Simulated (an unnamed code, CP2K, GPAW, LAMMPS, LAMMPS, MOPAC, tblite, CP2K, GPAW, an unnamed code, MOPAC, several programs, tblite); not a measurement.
# What cheap methods get right for CsI

CsI is computed with 11 methods, from the cheapest up to r2SCAN.

Computed with LAMMPS, MOPAC, tblite, CP2K, GPAW, the unnamed code (versions at each run) (no spin polarisation, static lattice; gaps from single points on the cell relaxed beforehand with r²SCAN, unless a step's input says otherwise).

1 further run of the same task is left out (it didn't finish).

## (1) The system as given

It takes space group Fm-3m (No. 225, cubic). Conventional cell: a = 7.786 Å, b = 7.786 Å, c = 7.786 Å, α = 90.00°, β = 90.00°, γ = 90.00°. Cs (site symmetry m-3m) has 6 I at 3.89 Å as nearest neighbours. Around I (site symmetry m-3m) lie 6 Cs at 3.89 Å.

As a file:

```
CELL_PARAMETERS angstrom
0.00000 3.89277 3.89277
3.89277 0.00000 3.89277
3.89277 3.89277 0.00000
ATOMIC_POSITIONS crystal
Cs 0.00000 0.00000 0.00000
I 0.50000 0.50000 0.50000
```

The structure type (database structure) is imposed and need not be the compound's stable one.

## (2) ffield.eim (force field, LAMMPS 22 Jul 2025 update 4)

A classical potential has no electrons, so it gives no gap; it was fitted to a limited set of data, and other properties can be far off.

Contents of data.lmp:

```
crystal

2 atoms
2 atom types

0.0 5.50520420 xlo xhi
0.0 4.76764669 ylo yhi
0.0 4.49498041 zlo zhi
2.75260210 2.75260210 1.58921556 xy xz yz

Masses

1 132.9055
2 126.9045

Atoms

1 1 0.0 5.50520420 6.35686225 4.49498041
2 2 0.0 5.50520420 3.17843113 2.24749020
```

Contents of in.lmp:

```
units metal
boundary p p p
atom_style charge
read_data data.lmp
pair_style eim
pair_coeff * * Cs Id ffield.eim Cs Id
thermo_style custom step pe press pxx pyy pzz pyz pxz pxy vol fmax
thermo_modify format float %.8f
dump 1 all custom 1 dump.lmp id type x y z fx fy fz
dump_modify 1 sort id format float %.8f
run 0
```

Run with:

```sh
> lmp -in in.lmp -log none -nocite
```

Standard output:

```text
using 1 OpenMP thread(s) per MPI task
Reading data file ...
  triclinic box = (0 0 0) to (5.5052042 4.7676467 4.4949804) with tilt (2.7526021 2.7526021 1.5892156)
WARNING: Triclinic box skew is large. LAMMPS will run inefficiently. (src/src/domain.cpp:221)
  1 by 1 by 1 MPI processor grid
  reading atoms ...
  2 atoms
WARNING: No fixes with time integration, atoms won't move
Neighbor list info ...
  max neighbors/atom: 2000, page size: 100000
  master list distance cutoff = 12.334
  ghost atom cutoff = 12.334
  binsize = 6.167, bins = 2 2 1
  1 neighbor lists, perpetual/occasional/extra = 1 0 0
  (1) pair eim, perpetual
      attributes: half, newton on
      pair build: half/bin/atomonly/newton/tri
      stencil: half/bin/3d/tri
      bin: standard
Setting up Verlet run ...
  Unit style    : metal
  Current step  : 0
  Time step     : 0.001
   Step         PotEng         Press           Pxx            Pyy            Pzz            Pyz            Pxz            Pxy           Volume          Fmax
         0  -4.44027559 -53403.29847099 -53403.29862244 -53403.29825569 -53403.29853485 0.00030098 -0.00000000 0.00000000 117.97916010 0.00000003

68.8% CPU use with 1 MPI tasks x 1 OpenMP threads

Nlocal:              2 ave           2 max           2 min
Histogram: 1 0 0 0 0 0 0 0 0 0
Nghost:            557 ave         557 max         557 min
Histogram: 1 0 0 0 0 0 0 0 0 0
Neighs:            110 ave         110 max         110 min
Histogram: 1 0 0 0 0 0 0 0 0 0

Total # of neighbors = 110
Ave neighs/atom = 55
Neighbor list builds = 0
Dangerous builds = 0
```

Pressure -5.3 GPa.

## (3) ffield.eim: relaxing cell and atoms

data.lmp is that of step 2.

Contents of in.lmp:

```
units metal
boundary p p p
atom_style charge
read_data data.lmp
pair_style eim
pair_coeff * * Cs Id ffield.eim Cs Id
thermo_style custom step pe press pxx pyy pzz pyz pxz pxy vol fmax
thermo_modify format float %.8f
dump 1 all custom 10 dump.lmp id type x y z fx fy fz
dump_modify 1 sort id format float %.8f
thermo 10
fix 1 all box/relax tri 0.0 vmax 0.001
min_style cg
minimize 0.0 1.0e-6 400 4000
minimize 0.0 1.0e-6 400 4000
unfix 1
undump 1
write_dump all custom end.lmp id type x y z modify sort id format float %.8f
run 0
```

Run with:

```sh
> lmp -in in.lmp -log none -nocite
```

Standard output:

```text
using 1 OpenMP thread(s) per MPI task
Reading data file ...
  triclinic box = (0 0 0) to (5.5052042 4.7676467 4.4949804) with tilt (2.7526021 2.7526021 1.5892156)
WARNING: Triclinic box skew is large. LAMMPS will run inefficiently. (src/src/domain.cpp:221)
  1 by 1 by 1 MPI processor grid
  reading atoms ...
  2 atoms
Neighbor list info ...
  max neighbors/atom: 2000, page size: 100000
  master list distance cutoff = 12.334
  ghost atom cutoff = 12.334
  binsize = 6.167, bins = 2 2 1
  1 neighbor lists, perpetual/occasional/extra = 1 0 0
  (1) pair eim, perpetual
      attributes: half, newton on
      pair build: half/bin/atomonly/newton/tri
      stencil: half/bin/3d/tri
      bin: standard
Setting up cg style minimization ...
  Unit style    : metal
  Current step  : 0
WARNING: Energy due to 6 extra global DOFs will be included in minimizer energies
 (src/src/min.cpp:222)
   Step         PotEng         Press           Pxx            Pyy            Pzz            Pyz            Pxz            Pxy           Volume          Fmax
         0  -4.44027559 -53403.29847099 -53403.29862244 -53403.29825569 -53403.29853485 0.00030098 -0.00000000 0.00000000 117.97916010 0.00000003
        10  -4.54485501 -42757.12272106 -41765.09182486 -43753.73277121 -42752.54356710 -1593.55513708 -223.75413288 -307.26494851 114.50608991 0.00000003
        20  -4.61877789 -29145.36376566 -26938.81757271 -31342.62001068 -29154.65371358 -3335.11751623 -320.70381959 -410.71486440 111.21275263 0.00000004
        30  -4.65825760 -12649.27060317 -9812.89454059 -15474.92829360 -12659.98897531 -4202.29551456 -327.17814527 -369.99381780 108.21853622 0.00000004
        40  -4.66674064 -427.26933450 -747.36937316 -114.55209638 -419.88653396 184.22749863 -185.19960952 -209.16263372 106.39992611 0.00000001
        50  -4.66689853 -145.68391314 -255.31432593 -34.22411188 -147.51330160 64.42861707 -39.46990932 -174.36544275 106.37525741 0.00000000
        60  -4.66695667 24.90927274 21.00503223 30.98671304 22.73607294 -4.01521150 -47.28074901 -55.85432112 106.35750617 0.00000000
        70  -4.66696941 -12.76242188 3.56725475 -29.46431098 -12.39020940 -18.72829344 -4.72650064 0.77635063 106.36382507 0.00000000
        80  -4.66696946 0.59687979 0.42749768 0.63789168 0.72525002 1.00430473 -0.03445853 -0.42233362 106.36201973 0.00000029
        90  -4.66696947 0.13385013 0.11865983 0.15191840 0.13097216 0.00155157 -0.05102224 0.04592909 106.36208247 0.00000173
       100  -4.66696947 -0.01081640 -0.01428455 -0.00860453 -0.00956011 0.01197708 0.00665715 -0.00859636 106.36210204 0.00000024
       105  -4.66696947 0.00052023 -0.00144890 0.00233206 0.00067753 0.00423217 -0.00371182 0.00178388 106.36210051 0.00000004

99.1% CPU use with 1 MPI tasks x 1 OpenMP threads

Minimization stats:
  Stopping criterion = force tolerance
  Energy initial, next-to-last, final =
     -4.44027559240775  -4.66696946595989   -4.6669694659599
  Force two-norm initial, final = 6.8112003 5.0670057e-07
  Force max component initial, final = 3.9324483 3.1240284e-07
  Final line search alpha, max atom move = 1 3.1240284e-07
  Iterations, force evaluations = 105 164

Nlocal:              2 ave           2 max           2 min
Histogram: 1 0 0 0 0 0 0 0 0 0
Nghost:            557 ave         557 max         557 min
Histogram: 1 0 0 0 0 0 0 0 0 0
Neighs:            110 ave         110 max         110 min
Histogram: 1 0 0 0 0 0 0 0 0 0

Total # of neighbors = 110
Ave neighs/atom = 55
Neighbor list builds = 0
Dangerous builds = 0
Setting up cg style minimization ...
  Unit style    : metal
  Current step  : 105
WARNING: Energy due to 6 extra global DOFs will be included in minimizer energies
 (src/src/min.cpp:222)
   Step         PotEng         Press           Pxx            Pyy            Pzz            Pyz            Pxz            Pxy           Volume          Fmax
       105  -4.66696947 0.00052023 -0.00144890 0.00233206 0.00067753 0.00423217 -0.00371182 0.00178388 106.36210051 0.00000004
       106  -4.66696947 -0.00023273 0.00010297 -0.00072304 -0.00007812 0.00098659 0.00026911 -0.00102338 106.36210061 0.00000003

41.5% CPU use with 1 MPI tasks x 1 OpenMP threads

Minimization stats:
  Stopping criterion = force tolerance
  Energy initial, next-to-last, final =
      -4.6669694659599   -4.6669694659599  -4.66696946595991
  Force two-norm initial, final = 4.8991368e-07 1.334028e-07
  Force max component initial, final = 3.0179278e-07 7.8448479e-08
  Final line search alpha, max atom move = 1 7.8448479e-08
  Iterations, force evaluations = 1 2

Nlocal:              2 ave           2 max           2 min
Histogram: 1 0 0 0 0 0 0 0 0 0
Nghost:            557 ave         557 max         557 min
Histogram: 1 0 0 0 0 0 0 0 0 0
Neighs:            110 ave         110 max         110 min
Histogram: 1 0 0 0 0 0 0 0 0 0

Total # of neighbors = 110
Ave neighs/atom = 55
Neighbor list builds = 0
Dangerous builds = 0
WARNING: No fixes with time integration, atoms won't move
Setting up Verlet run ...
  Unit style    : metal
  Current step  : 106
  Time step     : 0.001
   Step         PotEng         Press           Pxx            Pyy            Pzz            Pyz            Pxz            Pxy           Volume          Fmax
       106  -4.66696947 -0.00023273 0.00010297 -0.00072304 -0.00007812 0.00098659 0.00026911 -0.00102338 106.36210061 0.00000003

72.7% CPU use with 1 MPI tasks x 1 OpenMP threads

Nlocal:              2 ave           2 max           2 min
Histogram: 1 0 0 0 0 0 0 0 0 0
Nghost:            557 ave         557 max         557 min
Histogram: 1 0 0 0 0 0 0 0 0 0
Neighs:            110 ave         110 max         110 min
Histogram: 1 0 0 0 0 0 0 0 0 0

Total # of neighbors = 110
Ave neighs/atom = 55
Neighbor list builds = 0
Dangerous builds = 0
```

The volume goes from 58.99 to 53.18 Å³ an atom.

Further single points at scaled volumes (its own cell, shape and fractional coordinates held; logs not shown):

```
volume (Å³/atom)  energy (meV/atom, from the lowest)
           49.99                                57.0
           51.59                                12.9
           53.18                                 0.0
           54.78                                10.7
           56.37                                39.2
```

A third-order Birch-Murnaghan fit gives V₀ = 53.18 Å³ an atom and B₀ = 79 GPa, with shape and fractional coordinates held.

## (4) PBE/DZVP (small basis, CP2K 2026.2)

A small atomic basis brings errors of its own in gap and pressure, and the grid adds noise to the pressure.

Contents of run.inp:

```
&GLOBAL
 PROJECT run
 RUN_TYPE ENERGY_FORCE
 PRINT_LEVEL LOW
&END GLOBAL
&FORCE_EVAL
 METHOD QS
 STRESS_TENSOR ANALYTICAL
 &DFT
  BASIS_SET_FILE_NAME BASIS_MOLOPT
  POTENTIAL_FILE_NAME GTH_POTENTIALS
  &QS
   EXTRAPOLATION USE_GUESS
  &END QS
  &MGRID
   CUTOFF 350
   REL_CUTOFF 50
  &END MGRID
  &XC
   &XC_FUNCTIONAL PBE
   &END XC_FUNCTIONAL
  &END XC
  &KPOINTS
   SCHEME MONKHORST-PACK 5 5 5
   SYMMETRY F
   FULL_GRID F
  &END KPOINTS
  &SCF
   ADDED_MOS 8
   EPS_SCF 1e-6
   MAX_SCF 80
   &DIAGONALIZATION
   &END DIAGONALIZATION
   &MIXING
    METHOD BROYDEN_MIXING
    ALPHA 0.3
   &END MIXING
   &SMEAR
    METHOD FERMI_DIRAC
    ELECTRONIC_TEMPERATURE [K] 232
   &END SMEAR
   &PRINT
    &ITERATION_INFO
    &END ITERATION_INFO
   &END PRINT
  &END SCF
  &PRINT
   &BAND_STRUCTURE
    FILE_NAME bands.bs
    ADDED_MOS 6
    &KPOINT_SET
     UNITS B_VECTOR
     SPECIAL_POINT 0.00000000 0.00000000 0.00000000
     NPOINTS 0
    &END KPOINT_SET
    &KPOINT_SET
     UNITS B_VECTOR
     SPECIAL_POINT 0.50000000 0.00000000 0.50000000
     NPOINTS 0
    &END KPOINT_SET
    &KPOINT_SET
     UNITS B_VECTOR
     SPECIAL_POINT 0.62500000 0.25000000 0.62500000
     NPOINTS 0
    &END KPOINT_SET
    &KPOINT_SET
     UNITS B_VECTOR
     SPECIAL_POINT 0.37500000 0.37500000 0.75000000
     NPOINTS 0
    &END KPOINT_SET
    &KPOINT_SET
     UNITS B_VECTOR
     SPECIAL_POINT 0.50000000 0.50000000 0.50000000
     NPOINTS 0
    &END KPOINT_SET
    &KPOINT_SET
     UNITS B_VECTOR
     SPECIAL_POINT 0.50000000 0.25000000 0.75000000
     NPOINTS 0
    &END KPOINT_SET
    &KPOINT_SET
     UNITS B_VECTOR
     SPECIAL_POINT 0.25000000 0.00000000 0.00000000
     NPOINTS 0
    &END KPOINT_SET
    &KPOINT_SET
     UNITS B_VECTOR
     SPECIAL_POINT 0.00000000 0.25000000 0.00000000
     NPOINTS 0
    &END KPOINT_SET
    &KPOINT_SET
     UNITS B_VECTOR
     SPECIAL_POINT 0.00000000 0.00000000 0.25000000
     NPOINTS 0
    &END KPOINT_SET
    &KPOINT_SET
     UNITS B_VECTOR
     SPECIAL_POINT 0.25000000 0.25000000 0.00000000
     NPOINTS 0
    &END KPOINT_SET
    &KPOINT_SET
     UNITS B_VECTOR
     SPECIAL_POINT 0.25000000 0.00000000 0.25000000
     NPOINTS 0
    &END KPOINT_SET
    &KPOINT_SET
     UNITS B_VECTOR
     SPECIAL_POINT 0.00000000 0.25000000 0.25000000
     NPOINTS 0
    &END KPOINT_SET
    &KPOINT_SET
     UNITS B_VECTOR
     SPECIAL_POINT 0.25000000 0.25000000 0.25000000
     NPOINTS 0
    &END KPOINT_SET
   &END BAND_STRUCTURE
  &END PRINT
 &END DFT
 &SUBSYS
  &CELL
   A 5.50520420 0.00000000 0.00000000
   B 2.75260210 4.76764669 0.00000000
   C 2.75260210 1.58921556 4.49498041
  &END CELL
  &COORD
   SCALED
   Cs 0.00000000 -0.00000000 -0.00000000
   I 0.50000000 0.50000000 0.50000000
  &END COORD
  &KIND Cs
   BASIS_SET DZVP-MOLOPT-SR-GTH
   POTENTIAL GTH-PBE
  &END KIND
  &KIND I
   BASIS_SET DZVP-MOLOPT-SR-GTH
   POTENTIAL GTH-PBE
  &END KIND
 &END SUBSYS
 &PRINT
  &STRESS_TENSOR
  &END STRESS_TENSOR
  &FORCES
  &END FORCES
 &END PRINT
&END FORCE_EVAL
```

Run with:

```sh
> cp2k.psmp -i run.inp
```

Standard output, cut to the lines that bear on the results:

```text
[...]
 CP2K| version string:                                       CP2K version 2026.2
[...]
                             - Atoms:                                          2
[...]
                             - Spherical basis functions:                     27
[...]
 Number of electrons:                                                         16
[...]
  *** SCF run converged in    11 steps ***
[...]
  Overlap energy of the core charge distribution:               0.00000000000000
  Self energy of the core charge distribution:                -66.99751304629606
  Core Hamiltonian energy:                                     13.21278327190988
  Hartree energy:                                              27.55930848571359
  Exchange-correlation energy:                                 -5.49581284159247
  Electronic entropic energy:                                  -0.00000000000000
  Fermi energy:                                                 0.04344021160444
  Total energy:                                               -31.72123413026506
  Total energy (extrapolated to T->0):                        -31.72123413026506
[...]
 ENERGY| Total FORCE_EVAL ( QS ) energy [hartree]            -31.721234547671767
[...]
```

Gap 3.89 eV; pressure 0.3 GPa.

Further single points at scaled volumes (the reference cell, shape and fractional coordinates held; logs not shown):

```
volume (Å³/atom)  energy (meV/atom, from the lowest)
           51.91                                47.6
           55.45                                14.2
           58.99                                 0.3
           62.53                                 0.0
           66.07                                 9.1
```

A third-order Birch-Murnaghan fit gives V₀ = 60.81 Å³ an atom and B₀ = 9 GPa, with shape and fractional coordinates held.

## (5) PBE/single-zeta (small basis, GPAW 26.7.0)

Contents of run.py:

```python
import json
from ase import Atoms
from gpaw import GPAW, PW, FermiDirac

atoms = Atoms(['Cs', 'I'],
              cell=[[-0.0, 3.892767, 3.892767], [3.892767, -0.0, 3.892767], [3.892767, 3.892767, -0.0]],
              scaled_positions=[[0.0, -0.0, -0.0], [0.5, 0.5, 0.5]],
              pbc=True)
calc = GPAW(mode='lcao', basis='sz(dzp)', h=0.2, xc='PBE', kpts={'size': (4, 4, 4), 'gamma': True},
            occupations=FermiDirac(0.02), maxiter=100, legacy_gpaw=True, txt='gpaw.txt')
atoms.calc = calc
res = {'energy': atoms.get_potential_energy(force_consistent=True)}
res['electrons'] = calc.get_number_of_electrons()
res['k'] = calc.get_ibz_k_points().tolist()
res['levels'] = [calc.get_eigenvalues(kpt=i).tolist() for i in range(len(res['k']))]
points = [[0.0, 0.0, 0.0], [0.5, 0.0, 0.5], [0.625, 0.25, 0.625], [0.375, 0.375, 0.75], [0.5, 0.5, 0.5], [0.5, 0.25, 0.75]]
bands = calc.fixed_density(kpts=points, symmetry='off', txt='bands.txt')
res['points'] = [bands.get_eigenvalues(kpt=i).tolist() for i in range(len(points))]
json.dump(res, open('results.json', 'w'))
print('free energy (eV):', round(res['energy'], 5))
```

Run with:

```sh
> python run.py
```

Standard output, cut to the lines that bear on the results:

```text
[...]
    cutoffs:
[...]
  Total Charge: 0.000000
[...]
Number of atoms: 2
[...]
Number of bands in calculation: 9
Number of valence electrons: 16
[...]
iter:   1    -5.280412        c
[...]
iter:   7    -5.157095c       c -4.22c
Converged after 7 iterations.
Dipole moment: (-4.408019, -4.408019, -4.408019) |e|*Ang
Energy contributions relative to reference atoms: (reference = -405340.872152)
Kinetic:         +1.436456
Potential:       -1.394912
External:        +0.000000
XC:              -5.270290
Entropy (-ST):   -0.000000
Local:           +0.071650
SIC:             +0.000000
--------------------------
Free energy:     -5.157095
Extrapolated:    -5.157095
[...]
 Kpt  Band  Eigenvalues  Occupancy
  0     6      0.80995    2.00000
  0     7      0.81070    2.00000
  0     8      4.66032    0.00000
  1     6      0.71934    2.00000
  1     7      0.71983    2.00000
  1     8      5.73794    0.00000
Fermi level: 2.40421
Gap: 3.850 eV
Transition (v -> c):
  (s=0, k=0, n=7, [0.00, 0.00, 0.00]) -> (s=0, k=0, n=8, [0.00, 0.00, 0.00])
No difference between direct/indirect transitions
free energy (eV): -5.1571
```

It took 26 s on 1 thread of Arm Neoverse V1, shared host; peak memory 0.2 GiB.

Gap 3.85 eV.

(Part 1 of 2 ends here.)
